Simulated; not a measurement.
# HfNiS4: one candidate of a structure search, part 3 of 3

Aim: relax a trial structure of HfNiS4 and see where it ends.

DFT PBE, scalar-relativistic, plane waves, PAW. The steps go on from the part before.

## 4. Final relaxation

The end of the coarse run is made exact in the group found at a tolerance of 0.06 Å and reduced to its primitive cell.

Contents of input.yaml:

```yaml
crystal:
  lattice:
    - [0.0, 3.636493474, 3.636493474]
    - [3.636493474, 0.0, 3.636493474]
    - [3.636493474, 3.636493474, 0.0]
  atoms:
    - { symbol: Hf, position: [0.75, 0.75, 0.75] }
    - { symbol: Ni, position: [0.0, 0.0, 0.0], spin: 0.17 }
    - { symbol: S, position: [0.374715165, 0.374715165, 0.875854505] }
    - { symbol: S, position: [0.875854505, 0.374715165, 0.374715165] }
    - { symbol: S, position: [0.374715165, 0.374715165, 0.374715165] }
    - { symbol: S, position: [0.374715165, 0.875854505, 0.374715165] }
basis:
  ecutwfc: 420
kpoints:
  mp_grid: { grid: [10, 10, 10] }
hamiltonian:
  xc: pbe
scf:
  occupations: { method: gaussian, width: 0.1 }
output:
  forces: true
  stress: true
  eigenvalues: true
  populations: true
magnetization:
  spin_polarized: true
relax:
  adjacent_minimum: "off"
  f_tol: 0.01
  max_steps: 80
  cell: { stress_tol: 0.05 }
```

The run is started by

```bash
> dft run input.yaml --threads 1 --pin off --max-ram 2560MiB --backend cpu --events-out ev --progress --plain --runs-dir out
```

The program printed:

```text
Warning: RAYON_NUM_THREADS=1 ignored (pool sized by the plan → 1); use --threads N
Engine: dft, aarch64-unknown-linux-gnu
Pseudopotentials: kind: paw
Pseudopotential: Hf, paw, valence charge 26, recommended cutoff 420 eV (normal), Hf.paw
Pseudopotential: Ni, paw, valence charge 18, recommended cutoff 420 eV (normal), Ni.paw
Pseudopotential: S, paw, valence charge 6, recommended cutoff 420 eV (normal), S.paw
Functional definition: PBE
  parameter kappa = 0.804
  parameter beta = 0.06672455060314922
  exchange = pbe_x(kappa = kappa, mu = beta*pi^2/3)
  correlation = pbe_c(beta = beta)
Crystal: 6 atoms, lattice volume = 96.179 Å³
Basis set: ecut = 420 eV, 1893 PW (Γ), exchange–correlation on 72×72×72 points (8 copies of the dense FFT grid, shifted against one another)
Bands: 41, of which v1, the nominal top of the filled ones, is band 34 counted from 1 (33 counted from 0)
Symmetry: 24 space group operations
Space group: F-43m (ITA 216), of the structure as read, at distance tolerance 4.6e-5 Å
Magnetic group: BNS 216.74 (UNI 1576), of the structure as read, at distance tolerance 4.6e-5 Å
k-points: 47 of 1000 (time reversal used)
Non-local potential: Hf, projectors of the file, l = 0: 3, l = 1: 2, l = 2: 2, l = 3: 3
Non-local potential: Ni, projectors of the file, l = 0: 3, l = 1: 2, l = 2: 3, l = 3: 1
Non-local potential: S, projectors of the file, l = 0: 2, l = 1: 2, l = 2: 2
PAW form: soft (Blöchl's): semilocal exchange-correlation on the pseudo side does not see the compensation charge
PAW one-centre angular grid: Hf, 590 points (default); XC on 64 Gauss nodes
PAW one-centre angular grid: Ni, 590 points (default); XC on 64 Gauss nodes
PAW one-centre angular grid: S, 110 points (default); XC on 64 Gauss nodes
Initial density: superposition of atomic densities (chi_scale 0.1, normalization cell, long waves kept (reshape's long-wave potential 0.00 eV rms))
Starting moments: Σ|m| = 0.17 μB on 1 of 6 sites
Initial wavefunctions: pseudopotential atomic-orbital guess
Functional: x = pbe(κ = 0.804, μ = 0.2195149727645171), c = pbe(β = 0.06672455060314922)
SCF iter   1: F=—  HF=-25168.440481 eV  |F-HF|=—  |Δ(HF+E_count)|=         —  Δρ=7.76e-2 (↑7.33e-2 ↓7.76e-2)  dr2=3.14e1  dr2_m=5.32e-3  M=0.199 μB ∫|m|=0.253 μB  β_m=0.30  ethr=3.10e-3  ⟨swp⟩=5.0  Hψ=13192  notcnv=0
Mixer restart at iter 1: flushing history
preconditioner: auto → Kerker (q_TF=auto, 2.575 Å⁻¹)  [metal: Δε(μ)=0.006 eV  Ē_g=9.501 eV  σ=0.100 eV  W_gap=0.03  n_scr=26 (ndim 8)  ℏωp=27.3 eV  f_vac=0.000  D(μ)=6.92/eV (n_scr^D=64)]
spin=Collinear: Kerker preconditioning applied to the charge; magnetization (m = ρ↑ − ρ↓) channel mixes plain (no charge-response kernel on spin).
SCF iter   2: F=—  HF=-25163.522247 eV  |F-HF|=—  |Δ(HF+E_count)|=    4.92e0  Δρ=2.92e-2 (↑2.92e-2 ↓2.76e-2)  dr2=2.99e0  dr2_m=1.13e-3  M=0.142 μB ∫|m|=0.244 μB  β_m=0.28  ethr=3.10e-3  ⟨swp⟩=3.3  Hψ=9605  notcnv=0  defer=90
SCF iter   3: F=—  HF=-25164.013435 eV  |F-HF|=—  |Δ(HF+E_count)|=   4.91e-1  Δρ=1.25e-2 (↑1.25e-2 ↓1.17e-2)  dr2=9.11e-1  dr2_m=1.08e-3  M=0.156 μB ∫|m|=0.253 μB  β_m=0.42  ethr=3.10e-3  ⟨swp⟩=2.0  Hψ=5883  notcnv=0  defer=147
SCF iter   4: F=—  HF=-25164.520127 eV  |F-HF|=—  |Δ(HF+E_count)|=   5.07e-1  Δρ=1.56e-2 (↑1.39e-2 ↓1.56e-2)  dr2=7.47e-1  dr2_m=8.75e-4  M=0.126 μB ∫|m|=0.237 μB  β_m=0.68  ethr=1.34e-3  ⟨swp⟩=2.4  Hψ=5962  notcnv=0  defer=149
SCF iter   5: F=—  HF=-25165.167213 eV  |F-HF|=—  |Δ(HF+E_count)|=   6.47e-1  Δρ=1.18e-2 (↑8.22e-3 ↓1.18e-2)  dr2=5.46e-1  dr2_m=3.79e-3  M=0.090 μB ∫|m|=0.194 μB  β_m=0.62  ethr=1.10e-3  ⟨swp⟩=2.7  Hψ=7416  notcnv=0  defer=137
SCF iter   6: F=—  HF=-25165.099267 eV  |F-HF|=—  |Δ(HF+E_count)|=   6.79e-2  Δρ=3.94e-3 (↑2.01e-3 ↓3.94e-3)  dr2=6.59e-2  dr2_m=2.36e-3  M=0.072 μB ∫|m|=0.171 μB  β_m=0.62  ethr=8.03e-4  ⟨swp⟩=2.1  Hψ=7350  notcnv=0  defer=121
SCF iter   7: F=—  HF=-25165.094305 eV  |F-HF|=—  |Δ(HF+E_count)|=         —  Δρ=3.85e-3 (↑3.23e-3 ↓3.85e-3)  dr2=7.32e-3  dr2_m=1.03e-2  M=0.027 μB ∫|m|=0.098 μB  β_m=0.62  ethr=9.69e-5  ⟨swp⟩=2.0  Hψ=4861  notcnv=0  defer=123
Mixer restart at iter 7: flushing history
SCF iter   8: F=—  HF=-25165.095257 eV  |F-HF|=—  |Δ(HF+E_count)|=   9.51e-4  Δρ=3.12e-3 (↑3.12e-3 ↓1.38e-3)  dr2=2.60e-3  dr2_m=4.00e-3  M=0.017 μB ∫|m|=0.073 μB  β_m=0.81  ethr=1.08e-5  ⟨swp⟩=2.0  Hψ=4526  notcnv=0  defer=123
SCF iter   9: F=—  HF=-25165.097329 eV  |F-HF|=—  |Δ(HF+E_count)|=   2.07e-3  Δρ=3.93e-3 (↑2.02e-3 ↓3.93e-3)  dr2=2.50e-2  dr2_m=8.27e-4  M=0.007 μB ∫|m|=0.044 μB  β_m=0.46  ethr=3.82e-6  ⟨swp⟩=2.1  Hψ=7460  notcnv=0  defer=124  recentre
SCF iter  10: F=—  HF=-25165.094184 eV  |F-HF|=—  |Δ(HF+E_count)|=   3.15e-3  Δρ=9.62e-4 (↑9.62e-4 ↓5.69e-4)  dr2=1.46e-4  dr2_m=4.95e-4  M=0.005 μB ∫|m|=0.036 μB  β_m=0.75  ethr=3.82e-6  ⟨swp⟩=2.0  Hψ=7507  notcnv=0  defer=123
SCF iter  11: F=—  HF=-25165.094200 eV  |F-HF|=—  |Δ(HF+E_count)|=   1.62e-5  Δρ=3.87e-4 (↑3.87e-4 ↓2.12e-4)  dr2=3.55e-4  dr2_m=8.31e-6  M=-0.000 μB ∫|m|=0.011 μB  β_m=0.88  ethr=2.14e-7  ⟨swp⟩=2.0  Hψ=7060  notcnv=0  defer=123
SCF iter  12: F=—  HF=-25165.094253 eV  |F-HF|=—  |Δ(HF+E_count)|=   5.30e-5  Δρ=2.14e-4 (↑2.14e-4 ↓8.46e-5)  dr2=8.80e-5  dr2_m=3.97e-6  M=0.000 μB ∫|m|=0.005 μB  β_m=0.74  ethr=2.14e-7  ⟨swp⟩=2.0  Hψ=6117  notcnv=0  defer=123
SCF iter  13: F=—  HF=-25165.094233 eV  |F-HF|=—  |Δ(HF+E_count)|=   1.95e-5  Δρ=7.96e-5 (↑2.06e-5 ↓7.96e-5)  dr2=5.20e-6  dr2_m=1.11e-6  M=0.000 μB ∫|m|=0.003 μB  β_m=0.76  ethr=1.29e-7  ⟨swp⟩=2.0  Hψ=6118  notcnv=0  defer=123
SCF iter  14: F=—  HF=-25165.094236 eV  |F-HF|=—  |Δ(HF+E_count)|=   2.62e-6  Δρ=9.76e-5 (↑7.39e-5 ↓9.76e-5)  dr2=2.08e-5  dr2_m=1.32e-7  M=-0.000 μB ∫|m|=0.001 μB  β_m=0.76  ethr=7.64e-9  ⟨swp⟩=2.0  Hψ=6147  notcnv=0  defer=123
SCF iter  15: F=—  HF=-25165.094239 eV  |F-HF|=—  |Δ(HF+E_count)|=   3.58e-6  Δρ=5.24e-6 (↑4.44e-6 ↓5.24e-6)  dr2=4.39e-8  dr2_m=9.90e-9  M=-0.000 μB ∫|m|=0.000 μB  β_m=0.88  ethr=7.64e-9  ⟨swp⟩=2.0  Hψ=6876  notcnv=0  defer=123
SCF iter  16: F=—  HF=-25165.094239 eV  |F-HF|=—  |Δ(HF+E_count)|=   1.37e-8  Δρ=5.23e-6 (↑3.27e-6 ↓5.23e-6)  dr2=6.99e-8  dr2_m=9.71e-10  M=-0.000 μB ∫|m|=0.000 μB  β_m=0.88  ethr=6.46e-11  ⟨swp⟩=2.0  Hψ=6523  notcnv=0  defer=123
SCF iter  17: F=—  HF=-25165.094239 eV  |F-HF|=—  |Δ(HF+E_count)|=   1.58e-8  Δρ=4.60e-7 (↑3.93e-7 ↓4.60e-7)  dr2=4.92e-10  dr2_m=4.83e-11  M=-0.000 μB ∫|m|=0.000 μB  β_m=0.90  ethr=6.46e-11  ⟨swp⟩=2.0  Hψ=4790  notcnv=0  defer=123
SCF iter  18: F=-25165.094239 eV  HF=-25165.094239 eV  |F-HF|=1.45e-9  |Δ(HF+E_count)|=  3.13e-10  Δρ=6.23e-7 (↑6.22e-7 ↓6.23e-7)  dr2=1.59e-9  dr2_m=4.45e-14  M=-0.000 μB ∫|m|=0.000 μB  ethr=1.00e-12  ⟨swp⟩=6.5  Hψ=14207  notcnv=0
WARN: the starting moments were not kept: the SCF closed with an absolute magnetisation of 4.0e-7 μB, where they sum to 0.17 μB in size (1 site). That is at most 0.1 of that sum. Measured as dr2_m measures the in/out step, that magnetisation stands 1.1e-14 eV from none, at or under the dr2_threshold of 1.0e-7 eV: it is no larger than a step whose dr2_m would equal this threshold. The system may hold no moment; this SCF shows only that its start led to no more than that. To try another start: raise the starting moments (crystal.atoms[].spin, magnetization.per_species, magnetization.initial_magnetization, or on a non-collinear deck that types none of these the spinor_matrix: blocks that start its atoms; where the total moment is fixed, keep their sum and leave initial_magnetization as it is; typed ones take the place of any that the run laid by itself, positive ones on a crystal's lanthanoids without a Hubbard term where scf.initial_density.shell_occupations: [] is typed) or, if the notice of its spin-set hold's release reads "site moments contracting" or "site moments show no strong build", lengthen the hold (scf.mixing.spin_hold: { on: { confirm: 4 } }). Each may lead to a state that holds a moment. A second SCF, from the converged charge density, with the starting moments and any scf.initial_density.shell_occupations laid on it anew, would have followed, and was not run: the deck does not ask for one (magnetization.retry_lost_moments is false, the default). To let it run, set magnetization.retry_lost_moments: true and run the deck again, where that key's refused combinations let it; where memory then withholds it, that run's warning says so.
SCF 1 converged in 18 iterations: F = -25165.094239 eV  dr2 = 1.59e-9
relax step   1: F+E_penalty+E_count = -25165.09423949 eV  Δ(F+E_penalty+E_count) = +0.000e0 eV  max|allowed force component| = 1.141e-2 eV/Å  Δτ_max = 0.0000 Å  P = -1.376 GPa  Ω = 96.179 Å³  (18 SCF iters, dr2 threshold 1.00e-7 eV, accepted)
[... 19 lines left out ...]
relax step   2: F+E_penalty+E_count = -25165.10116300 eV  Δ(F+E_penalty+E_count) = -6.924e-3 eV  max|allowed force component| = 6.981e-3 eV/Å  Δτ_max = 0.0004 Å  P = -0.191 GPa  Ω = 94.820 Å³  energy of the carried Pulay correction = +1.930e-4 eV  (9 SCF iters, dr2 threshold 6.00e-7 eV, accepted)
[... 14 lines left out ...]
relax step   3: F+E_penalty+E_count = -25165.10133235 eV  Δ(F+E_penalty+E_count) = -1.694e-4 eV  max|allowed force component| = 1.487e-3 eV/Å  Δτ_max = 0.0005 Å  P = +0.006 GPa  Ω = 94.604 Å³  energy of the carried Pulay correction = +2.240e-4 eV  (8 SCF iters, dr2 threshold 9.12e-8 eV, accepted)
[... 17 lines left out ...]
relax step   4: F+E_penalty+E_count = -25165.10110949 eV  Δ(F+E_penalty+E_count) = +2.229e-4 eV  max|allowed force component| = 1.489e-3 eV/Å  Δτ_max = 0.0000 Å  P = +0.007 GPa  Ω = 94.604 Å³  stress off target by 7.14e-3 GPa  SCF on the basis re-selected at this cell (its energy is not comparable with the rows above)  (11 SCF iters)
basis re-selected at this cell: Δ(F+E_penalty+E_count) = +2.229e-4 eV, ΔP = +0.001 GPa vs the last step (what re-selecting the basis moved, of the pressure what is left beyond the Pulay correction that the steps carried, after the strain that the cell walked since its last selection, with what the two solves' SCF thresholds leave and, on support functions, any second-order correction that the steps lacked; it is no measure of the basis error at this ecutwfc). This SCF's stress stands 7.14e-3 GPa from its target on what of the cell is left free (relax.cell.stress_tol is 5.00e-2 GPa) and its largest allowed force component is 1.49e-3 eV/Å (relax.f_tol is 1.00e-2 eV/Å): within both
SCF converged after 11 iterations
Magnetization: 0.0000 μB (34.0000 up, 34.0000 down)
Absolute magnetization: 0.0000 μB (∫|ρ↑−ρ↓|, with the PAW one-centre terms)
Spin contamination: 0.0000 ħ² per cell (⟨S²⟩ above its minimum at these occupations)
Per-site moments (μB) at R_I (Å): [(-6.911601596380923e-9, 1.2372712378527357), (1.5933488414374594e-8, 1.236638124564388), (6.998315730634688e-10, 1.0519078234766417), (6.998314725798298e-10, 1.0519078234766417), (6.99831524009441e-10, 1.0519078234766417), (6.998317440137688e-10, 1.0519078234766417)]
Free energy (F): -25165.101109 eV
Harris-Foulkes:  -25165.101109 eV  (|F-HF|=5.09e-11)
Internal energy: -25165.076464 eV  (E = F + TS)
E sigma→0 (E₀):  -25165.088787 eV
Entropy (-TS):   -0.024646 eV (-4.108 meV/atom)
Fermi energy:    13.915307 eV
--- Per-component energies (eV) ---
  E_band       = -356.059952
  E_kinetic    = 1127.887983
  E_local      = -11063.810979  (includes V_loc(G=0)·N_el)
  E_nonlocal   = -480.129784
  E_hartree    = 4956.961259
  E_xc         = -768.935143
  E_vxc        = -720.078446  (∫ρ·V_xc dr)
  E_paw        = -10965.098981  (= ΣΔE_a)
  E_vpaw       = 866.147702  (= ΣTr[D̂ρ^β])
  E_aug_tail   = 0.000524  (compensation charges beyond the density's cutoff)
  E_ewald      = -7971.951343
  E_smearing   = -0.024646  (= −TS)
  E_closure    = 0.000000  (closes the sum)
  Σ components = -25165.101109   (vs F -25165.101109, Δ=0.00e0)
--- Forces (eV/Å), atoms counted from 1 ---
  atom   1  Hf     0.00000000    -0.00000000    -0.00000000
  atom   2  Ni    -0.00000000     0.00000000     0.00000000
  atom   3  S      0.00148949     0.00148949    -0.00148949
  atom   4  S     -0.00148949     0.00148949     0.00148949
  atom   5  S     -0.00148949    -0.00148949    -0.00148949
  atom   6  S      0.00148949    -0.00148949     0.00148949
  max |Σ_I F_I| component: 1.11e-16 eV/Å
--- Stress (GPa, compression-positive) ---
        0.007137       0.000000       0.000000
        0.000000       0.007137       0.000000
        0.000000      -0.000000       0.007137
  P = ⅓ Tr σ = 0.0071 GPa (0.071 kbar)
--- Band table (eV; the first three rows and the last of 94) ---
  k-point 0 ↑: bands = ["-88.3600", "-49.6824", "-48.7932", "-48.7932", "-48.7932", "-18.2515", "-18.2515", "-18.2515", "-3.8347", "0.3115", "0.3115", "0.3115", "0.3353", "0.3353", "0.3353", "0.3420", "1.5094", "1.5094", "1.5094", "4.0453", "6.6593", "6.6593", "6.6593", "7.9451", "7.9451", "11.2916", "12.8599", "12.8599", "12.8599", "13.3956", "13.3956", "14.9635", "14.9635", "14.9635", "15.0250", "15.0250", "15.0250", "16.4233", "16.4233", "16.4233", "16.9037"]
[... 3 lines left out ...]
--- Relaxed structure (3 steps of the walk, 3 accepted, 1 SCFs on fresh bases) ---
  F+E_penalty+E_count = -25165.10110949 eV   max|allowed force component| = 1.489e-3 eV/Å   (the final SCF, on the basis selected at the relaxed cell)
  cell:  # Å, volume = 94.6039 Å³
    - [4.585834829606031e-33, 3.616537971350871, 3.616537971350871]
    - [3.616537971350871, -3.566760423026915e-34, 3.616537971350871]
    - [3.616537971350871, 3.616537971350871, -6.165400159803663e-33]
  atoms:
    - { symbol: Hf, position: [0.75, 0.75, 0.75] }
    - { symbol: Ni, position: [-3.1056765839940395e-21, -5.590217851195245e-21, 4.3479472175923275e-21] }
    - { symbol: S, position: [0.3746481145958094, 0.3746481145958094, 0.8760556562125719] }
    - { symbol: S, position: [0.8760556562125719, 0.3746481145958094, 0.3746481145958094] }
    - { symbol: S, position: [0.3746481145958094, 0.3746481145958094, 0.3746481145958094] }
    - { symbol: S, position: [0.3746481145958094, 0.8760556562125719, 0.3746481145958094] }
--- Löwdin populations: 6 sites ---
  site symbol       q [e]    m [muB]
     0     Hf     25.5364    -0.0000
     1     Ni     17.7643     0.0000
     2      S      5.9938     0.0000
     3      S      5.9938     0.0000
     4      S      5.9938     0.0000
     5      S      5.9938     0.0000
  spilling = 0.010648 (of n_electrons = 68.000000)
```

Wall time 4.2 min (1 thread of Arm Neoverse V1, shared host); peak memory 0.56 GiB.

Relaxation path:

```csv
step,E - E(step 1) (eV/cell),largest force component (eV/Å),pressure (GPa),volume (Å³)
1,0.0000,0.0114,-1.38,96.18
2,-0.0069,0.0070,-0.19,94.82
3,-0.0071,0.0015,0.01,94.60
4,-0.0069,0.0015,0.01,94.60
```

Step 1 is the start. Step 4 repeats the geometry before it on a plane-wave basis chosen anew for that cell, so its energy need not be comparable with the rows above.

Lengths and angles in the start's conventional setting:

|  | before | after | change |
| --- | --- | --- | --- |
| a (Å) | 7.273 | 7.233 | -0.5 % |
| b (Å) | 7.273 | 7.233 | -0.5 % |
| c (Å) | 7.273 | 7.233 | -0.5 % |
| volume (Å³/atom) | 16.03 | 15.77 | -1.6 % |
| shortest distance (Å) | 2.566 | 2.550 | -0.6 % |
| space group (0.01 Å) | F-43m | F-43m | same |

The run keeps the 24 symmetry operations of the start, so it could not have lowered the symmetry.

By site:

```tsv
atom	Löwdin electrons
Hf1	25.54
Ni2	17.76
S3	5.99
S4	5.99
S5	5.99
S6	5.99
```

The Löwdin counts miss 0.72 of the 68 electrons, which the atomic orbitals do not span, so they are no charges.

## 5. Variant: mp_grid.shift [0.5, 0.5, 0.5]

Contents of input.yaml:

```yaml
crystal:
  lattice:
    - [0.0, 3.6165379714, 3.6165379714]
    - [3.6165379714, 0.0, 3.6165379714]
    - [3.6165379714, 3.6165379714, 0.0]
  atoms:
    - { symbol: Hf, position: [0.75, 0.75, 0.75] }
    - { symbol: Ni, position: [0.0, 0.0, 0.0], spin: 0.17 }
    - { symbol: S, position: [0.3746481146, 0.3746481146, 0.8760556562] }
    - { symbol: S, position: [0.8760556562, 0.3746481146, 0.3746481146] }
    - { symbol: S, position: [0.3746481146, 0.3746481146, 0.3746481146] }
    - { symbol: S, position: [0.3746481146, 0.8760556562, 0.3746481146] }
basis:
  ecutwfc: 420
kpoints:
  mp_grid: { grid: [10, 10, 10], shift: [0.5, 0.5, 0.5] }
hamiltonian:
  xc: pbe
scf:
  occupations: { method: gaussian, width: 0.1 }
output:
  forces: true
  eigenvalues: true
  stress: true
magnetization:
  spin_polarized: true
```

The run is started by

```bash
> dft run input.yaml --threads 1 --pin off --max-ram 2560MiB --backend cpu --events-out ev --progress --plain --runs-dir out
```

The program printed (excerpt; [...] marks lines left out):

```text
Warning: crystal.symmetry: narrowed to the stabiliser of the k-point mesh — unitary ops 24 → 6; excluded 18 operations that carry a point of the 10×10×10 mesh (shift [0.5, 0.5, 0.5]) off the mesh (the run samples exactly the mesh kpoints.mp_grid names, as under crystal.symmetry.detect: [...]
Warning: RAYON_NUM_THREADS=1 ignored (pool sized by the plan → 1); use --threads N
[...]
[... 5 set-up lines as earlier in the session ...]
[...]
WARN: the starting moments were not kept: the SCF closed with an absolute magnetisation of 8.8e-6 μB, where they sum to 0.17 μB in size (1 site). That is at most 0.1 of that sum. Measured as dr2_m measures the in/out step, that magnetisation stands 3.0e-11 eV from none, at or under the [...]
Free energy (F): -25165.111642 eV
[...]
E sigma→0 (E₀):  -25165.101858 eV
Entropy (-TS):   -0.019569 eV (-3.261 meV/atom)
Fermi energy:    13.888256 eV
[...]
--- Forces (eV/Å), atoms counted from 1 ---
  atom   1  Hf    -0.00759077    -0.00759077    -0.00759077
  atom   2  Ni    -0.00777583    -0.00777583    -0.00777583
  atom   3  S      0.00609110     0.00609110    -0.00194173
  atom   4  S     -0.00194173     0.00609110     0.00609110
  atom   5  S      0.00512577     0.00512577     0.00512577
  atom   6  S      0.00609110    -0.00194173     0.00609110
[...]
--- Stress (GPa, compression-positive) ---
        0.088829       0.474119       0.474119
        0.474119       0.088829       0.474119
        0.474119       0.474119       0.088829
  P = ⅓ Tr σ = 0.0888 GPa (0.888 kbar)
--- Band table (eV; the first three rows and the last of 220) ---
[...]
```

Wall time 2.8 min (1 thread of Arm Neoverse V1, shared host); peak memory 0.81 GiB.

```tsv
run	ending	energy change	pressure (GPa)	gap (eV)	force (eV/Å)	cycles	time
step 4	converged	0	0.0	0.00	0.00	-	4.2 min
variant	converged	-1.8 meV/atom	0.1	0.00	0.01	15	2.8 min
```

Changing the k-point mesh moves the energy by -1.8 meV/atom. Sampling errors of the energy have no fixed sign.

## 6. Results

What follows sums up all 3 parts. Changes of volume or cell count from the first structure of part 1.

| quantity | value |
| --- | --- |
| symmetry at the end (tolerance 0.05 Å) | space group F-43m (No. 216) |
| conventional cell | a = 7.233 Å, b = 7.233 Å, c = 7.233 Å, α = 90.00°, β = 90.00°, γ = 90.00° |
| volume | 15.77 Å³/atom |
| energy over the elements | +0.71 eV/atom |
| gap on the mesh | none (metal) |

The space group F-43m (No. 216) is kept, and the volume per atom shrinks by 19.3 % from the first guess. With a positive formation energy it can't be a ground state. No finished test with a distortion of lower symmetry is shown, so the end may be a saddle point. Spin-orbit coupling is left out for Hf. With one magnetic atom in the cell only ferromagnetic order fits, and no U was applied, so an antiferromagnetic state was not tested. Without a U such compounds often come out metallic though many are antiferromagnetic insulators. Other magnetic orders were not searched.
